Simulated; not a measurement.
# Si2Mo: a sublattice displacement scan

Aim: for Si2Mo, measure how stiffly every Si atom is held.

Computed with an electronic-structure code (DFT r2SCAN, scalar-relativistic, plane waves, PAW, unless a step's input says otherwise).

2 further runs of the same task are left out: 1 that didn't finish, 1 set aside as unsound or not needed.

### Step 1. The starting structure

The structure is tetragonal, space group I4/mmm (No. 139). Conventional cell: a = 3.202 Å, b = 3.202 Å, c = 7.819 Å, α = 90.00°, β = 90.00°, γ = 90.00°. Si (site symmetry 4mm) has 5 Si at 2.58 to 2.63 Å and 5 Mo at 2.60 to 2.62 Å in its first shell of neighbours. Around Mo (site symmetry 4/mmm) lie 10 Si at 2.60 to 2.62 Å.

As a file:

```
Si Mo
1.0
    -1.60087    1.60087    3.90933
     1.60087   -1.60087    3.90933
     1.60087    1.60087   -3.90933
Si Mo
2 1
Direct
  0.33529 0.33529 0.00000
  0.66471 0.66471 0.00000
  0.00000 0.00000 0.00000
```

It is the result of an earlier relaxation at this level (volume 13.36 Å³/atom; gap on the mesh: none (metal)).

### Step 2. Zero of the scan

input.yaml

```yaml
crystal:
  lattice:
    - [-1.6008747209, 1.6008747209, 3.9093339435]
    - [1.6008747209, -1.6008747209, 3.9093339435]
    - [1.6008747209, 1.6008747209, -3.9093339435]
  atoms:
    - { symbol: Si, position: [0.3352877732, 0.3352877732, 0.0] }
    - { symbol: Si, position: [0.6647122268, 0.6647122268, 0.0] }
    - { symbol: Mo, position: [0.0, 0.0, 0.0] }
basis:
  ecutwfc: 500
kpoints:
  mp_grid: { grid: [20, 20, 20] }
hamiltonian:
  xc: r2scan
scf:
  occupations: { method: gaussian, width: 0.15 }
output:
  forces: true
  stress: true
  eigenvalues: true
```

Started as:

```
$ dft run input.yaml --threads 1 --pin off --max-ram 2560MiB --backend cpu --events-out ev --progress --plain --runs-dir out
```

Output, shortened:

```text
Warning: RAYON_NUM_THREADS=1 ignored (pool sized by the plan → 1); use --threads N
[...]
Pseudopotentials: kind: paw
Pseudopotential: Si, paw, valence charge 4, recommended cutoff 500 eV (meta_gga), Si.paw
Pseudopotential: Mo, paw, valence charge 14, recommended cutoff 500 eV (meta_gga), Mo.paw
Functional definition: r2SCAN
[...]
Crystal: 3 atoms, lattice volume = 40.075 Å³
Basis set: ecut = 500 eV, 1023 PW (Γ), exchange–correlation on 144×144×144 points (64 copies of the dense FFT grid, shifted against one another)
Bands: 15, of which v1, the nominal top of the filled ones, is band 11 counted from 1 (10 counted from 0)
Symmetry: 16 space group operations
Space group: I4/mmm (ITA 139), of the structure as read, at distance tolerance 3.4e-5 Å
k-points: 641 of 8000
[...]
SCF iter   1: F=—  HF=-6247.109197 eV  |F-HF|=—  |Δ(HF+E_count)|=         —  Δρ=7.82e-3  dr2=1.80e-2  dr2_τ=3.54e-2  ethr=1.77e-3  ⟨swp⟩=5.0  Hψ=52904  notcnv=0
[...]
SCF iter   7: F=-6247.145554 eV  HF=-6247.145554 eV  |F-HF|=2.70e-8  |Δ(HF+E_count)|=   3.04e-7  Δρ=6.26e-6  dr2=1.07e-8  dr2_τ=3.70e-10  ethr=4.55e-10  ⟨swp⟩=5.2  Hψ=40476  notcnv=0
[...]
SCF converged after 7 iterations
Free energy (F): -6247.145554 eV
[...]
E sigma→0 (E₀):  -6247.144460 eV
Entropy (-TS):   -0.002189 eV (-0.730 meV/atom)
Fermi energy:    16.039100 eV
[...]
--- Forces (eV/Å), atoms counted from 1 ---
  atom   1  Si    -0.00000000     0.00000000     0.00229299
  atom   2  Si     0.00000000    -0.00000000    -0.00229299
  atom   3  Mo     0.00000000     0.00000000     0.00000000
[...]
--- Stress (GPa, compression-positive) ---
       -0.012531      -0.000000       0.000000
       -0.000000      -0.012531      -0.000000
        0.000000       0.000000      -0.012418
  P = ⅓ Tr σ = -0.0125 GPa (-0.125 kbar)
--- Band table (eV; the first three rows and the last of 641) ---
  k-point 0: bands = ["-46.6032", "-20.0297", "-19.9404", "-19.9404", "1.8420", "9.2618", "12.5732", "12.9186", "13.2282", "13.2282", "16.3796", "19.4334", "19.5133", "19.7043", "19.7043"]
[...]
```

Run time: 1.8 min. Hardware: 1 thread of Intel Xeon at 2.50GHz (Skylake/Cascade Lake), shared host; peak memory 0.88 GiB.

The reference gives a free energy of -6247.1456 eV, pressure -0.01 GPa, largest force 0.002 eV/Å and gap on the mesh none (metal).

### Step 3. Setting up a sublattice displacement scan

Every Si atom is moved by x along the Cartesian unit vector (0.707, -0.707, 0.000); the cell and all other atoms stay fixed. Forces below are components along that vector, summed over the moved atoms.

### Step 4. x = -0.500 Å

Changes to input.yaml since step 2:

```diff
@@ -6,4 +6,4 @@
   atoms:
-    - { symbol: Si, position: [0.3352877732, 0.3352877732, 0.0] }
-    - { symbol: Si, position: [0.6647122268, 0.6647122268, 0.0] }
+    - { symbol: Si, position: [0.4457128383, 0.2248627081, 0.0] }
+    - { symbol: Si, position: [0.7751372919, 0.5542871617, 0.0] }
     - { symbol: Mo, position: [0.0, 0.0, 0.0] }
```

Started as:

```
$ dft run input.yaml --threads 1 --pin off --max-ram 2560MiB --backend cpu --events-out ev --progress --plain --runs-dir out
```

Output, shortened:

```text
Warning: RAYON_NUM_THREADS=1 ignored (pool sized by the plan → 1); use --threads N
[...]
[... 4 set-up lines as earlier in the session ...]
[...]
Crystal: 3 atoms, lattice volume = 40.075 Å³
Basis set: ecut = 500 eV, 1023 PW (Γ), exchange–correlation on 144×144×144 points (64 copies of the dense FFT grid, shifted against one another)
Bands: 15, of which v1, the nominal top of the filled ones, is band 11 counted from 1 (10 counted from 0)
Symmetry: 4 space group operations
Space group: Fmm2 (ITA 42), of the structure as read, at distance tolerance 3.4e-5 Å
k-points: 1166 of 8000 (time reversal used)
[...]
SCF iter   1: F=—  HF=-6245.434300 eV  |F-HF|=—  |Δ(HF+E_count)|=         —  Δρ=8.71e-3  dr2=2.24e-2  dr2_τ=5.52e-2  ethr=1.77e-3  ⟨swp⟩=5.0  Hψ=96386  notcnv=0
[...]
SCF iter   7: F=-6245.475789 eV  HF=-6245.475789 eV  |F-HF|=3.03e-9  |Δ(HF+E_count)|=   1.52e-6  Δρ=8.63e-6  dr2=2.88e-8  dr2_τ=1.39e-9  ethr=4.55e-10  ⟨swp⟩=6.3  Hψ=89894  notcnv=0
[...]
SCF converged after 7 iterations
Free energy (F): -6245.475789 eV
[...]
E sigma→0 (E₀):  -6245.475671 eV
Entropy (-TS):   -0.000237 eV (-0.079 meV/atom)
Fermi energy:    15.981859 eV
[...]
--- Forces (eV/Å), atoms counted from 1 ---
  atom   1  Si     2.89609542    -2.89609542    -1.93114799
  atom   2  Si     2.89609542    -2.89609542     1.93114799
  atom   3  Mo    -5.79223390     5.79223390     0.00000000
[...]
--- Stress (GPa, compression-positive) ---
       19.718496     -21.555100       0.000000
      -21.555100      19.718496      -0.000000
        0.000000      -0.000000      19.058428
  P = ⅓ Tr σ = 19.4985 GPa (194.985 kbar)
--- Band table (eV; the first three rows and the last of 1166) ---
  k-point 0: bands = ["-46.4328", "-20.0068", "-19.9280", "-19.7216", "1.8553", "9.3338", "12.0288", "12.3046", "13.4665", "13.6176", "15.8899", "17.6808", "18.4695", "20.1476", "20.9638"]
[...]
```

It took 4.8 min on 1 thread of Intel Xeon at 2.50GHz (Skylake/Cascade Lake), shared host; peak memory 1.4 GiB.

### Step 5. x = 0.375 Å

Changes to input.yaml since step 4:

```diff
@@ -6,4 +6,4 @@
   atoms:
-    - { symbol: Si, position: [0.4457128383, 0.2248627081, 0.0] }
-    - { symbol: Si, position: [0.7751372919, 0.5542871617, 0.0] }
+    - { symbol: Si, position: [0.2524689744, 0.418106572, 0.0] }
+    - { symbol: Si, position: [0.581893428, 0.7475310256, 0.0] }
     - { symbol: Mo, position: [0.0, 0.0, 0.0] }
```

Started as:

```
$ dft run input.yaml --threads 1 --pin off --max-ram 2560MiB --backend cpu --events-out ev --progress --plain --runs-dir out
```

Output, shortened:

```text
Warning: RAYON_NUM_THREADS=1 ignored (pool sized by the plan → 1); use --threads N
[...]
[... 4 set-up lines as earlier in the session ...]
[...]
Crystal: 3 atoms, lattice volume = 40.075 Å³
Basis set: ecut = 500 eV, 1023 PW (Γ), exchange–correlation on 144×144×144 points (64 copies of the dense FFT grid, shifted against one another)
Bands: 15, of which v1, the nominal top of the filled ones, is band 11 counted from 1 (10 counted from 0)
[... 2 set-up lines as earlier in the session ...]
k-points: 1166 of 8000 (time reversal used)
[...]
SCF iter   1: F=—  HF=-6246.261397 eV  |F-HF|=—  |Δ(HF+E_count)|=         —  Δρ=7.95e-3  dr2=1.62e-2  dr2_τ=4.51e-2  ethr=1.77e-3  ⟨swp⟩=5.0  Hψ=96306  notcnv=0
[...]
SCF iter   6: F=-6246.301991 eV  HF=-6246.301991 eV  |F-HF|=4.24e-9  |Δ(HF+E_count)|=   2.86e-7  Δρ=1.38e-5  dr2=7.64e-8  dr2_τ=7.57e-9  ethr=4.55e-10  ⟨swp⟩=3.3  Hψ=74051  notcnv=0
[...]
SCF converged after 6 iterations
Free energy (F): -6246.301991 eV
[...]
E sigma→0 (E₀):  -6246.301380 eV
Entropy (-TS):   -0.001222 eV (-0.407 meV/atom)
Fermi energy:    15.987253 eV
[...]
--- Forces (eV/Å), atoms counted from 1 ---
  atom   1  Si    -1.82776422     1.82776422    -0.94825785
  atom   2  Si    -1.82776422     1.82776422     0.94825785
  atom   3  Mo     3.65568511    -3.65568511     0.00000000
[...]
--- Stress (GPa, compression-positive) ---
       11.467606     -12.747001       0.000000
      -12.747001      11.467606       0.000000
        0.000000       0.000000       9.344812
  P = ⅓ Tr σ = 10.7600 GPa (107.600 kbar)
--- Band table (eV; the first three rows and the last of 1166) ---
  k-point 0: bands = ["-46.4947", "-20.0017", "-19.9153", "-19.8088", "1.8479", "9.3069", "12.2335", "12.5474", "13.3803", "13.4560", "16.0289", "18.2901", "18.8056", "20.1029", "20.4541"]
[...]
```

It took 4.8 min on 1 thread of Intel Xeon at 2.50GHz (Skylake/Cascade Lake), shared host; peak memory 1.4 GiB.

### Step 6. Point x = -0.250 Å

Changes to input.yaml since step 5:

```diff
@@ -6,4 +6,4 @@
   atoms:
-    - { symbol: Si, position: [0.2524689744, 0.418106572, 0.0] }
-    - { symbol: Si, position: [0.581893428, 0.7475310256, 0.0] }
+    - { symbol: Si, position: [0.3905003058, 0.2800752406, 0.0] }
+    - { symbol: Si, position: [0.7199247594, 0.6094996942, 0.0] }
     - { symbol: Mo, position: [0.0, 0.0, 0.0] }
```

Started as:

```
$ dft run input.yaml --threads 1 --pin off --max-ram 2560MiB --backend cpu --events-out ev --progress --plain --runs-dir out
```

Output, shortened:

```text
Warning: RAYON_NUM_THREADS=1 ignored (pool sized by the plan → 1); use --threads N
[...]
[... 4 set-up lines as earlier in the session ...]
[...]
Crystal: 3 atoms, lattice volume = 40.075 Å³
Basis set: ecut = 500 eV, 1023 PW (Γ), exchange–correlation on 144×144×144 points (64 copies of the dense FFT grid, shifted against one another)
Bands: 15, of which v1, the nominal top of the filled ones, is band 11 counted from 1 (10 counted from 0)
[... 2 set-up lines as earlier in the session ...]
k-points: 1166 of 8000 (time reversal used)
[...]
SCF iter   1: F=—  HF=-6246.763430 eV  |F-HF|=—  |Δ(HF+E_count)|=         —  Δρ=7.63e-3  dr2=1.51e-2  dr2_τ=3.91e-2  ethr=1.77e-3  ⟨swp⟩=5.0  Hψ=96057  notcnv=0
[...]
SCF iter   7: F=-6246.802161 eV  HF=-6246.802161 eV  |F-HF|=3.45e-8  |Δ(HF+E_count)|=   9.53e-8  Δρ=7.18e-6  dr2=1.40e-8  dr2_τ=5.45e-10  ethr=4.55e-10  ⟨swp⟩=4.2  Hψ=57055  notcnv=0
[...]
SCF converged after 7 iterations
Free energy (F): -6246.802161 eV
[...]
E sigma→0 (E₀):  -6246.801023 eV
Entropy (-TS):   -0.002274 eV (-0.758 meV/atom)
Fermi energy:    15.998891 eV
[...]
--- Forces (eV/Å), atoms counted from 1 ---
  atom   1  Si     1.04399225    -1.04399225    -0.38141377
  atom   2  Si     1.04399225    -1.04399225     0.38141377
  atom   3  Mo    -2.08799379     2.08799379     0.00000000
[...]
--- Stress (GPa, compression-positive) ---
        5.208388      -5.851054      -0.000000
       -5.851054       5.208388       0.000000
        0.000000      -0.000000       3.695585
  P = ⅓ Tr σ = 4.7041 GPa (47.041 kbar)
--- Band table (eV; the first three rows and the last of 1166) ---
  k-point 0: bands = ["-46.5526", "-20.0135", "-19.9243", "-19.8814", "1.8445", "9.2829", "12.4083", "12.7425", "13.3050", "13.3316", "16.1877", "18.8379", "19.1335", "19.9661", "20.0521"]
[...]
```

Run time: 4.7 min. Hardware: 1 thread of Intel Xeon at 2.50GHz (Skylake/Cascade Lake), shared host; peak memory 1.4 GiB.

### Step 7. The scan collected

The scan, with free energies counted from the undisturbed cell:

```tsv
x (Å)	ΔE (meV/cell)	force on the moved atoms (eV/Å)	pressure (GPa)	gap on the mesh (eV)
-0.500	1669.8	8.191	19.5	0.18
-0.250	343.4	2.953	4.7	0.00
0.000	0.0	0.000	0.0	0.00
0.375	843.6	-5.170	10.8	0.00
```

### Step 8. What came out

```
                                                        quantity                                       value
force constant along x, from the points at -0.250, 0 and 0.375 Å  12.60 eV/Å² for the 2 moved atoms together
```

In words: The step of 0.38 Å is wide, so anharmonic terms mix in. No sampled point lies below the undisturbed cell. A gap opens on the mesh, up to 0.18 eV.
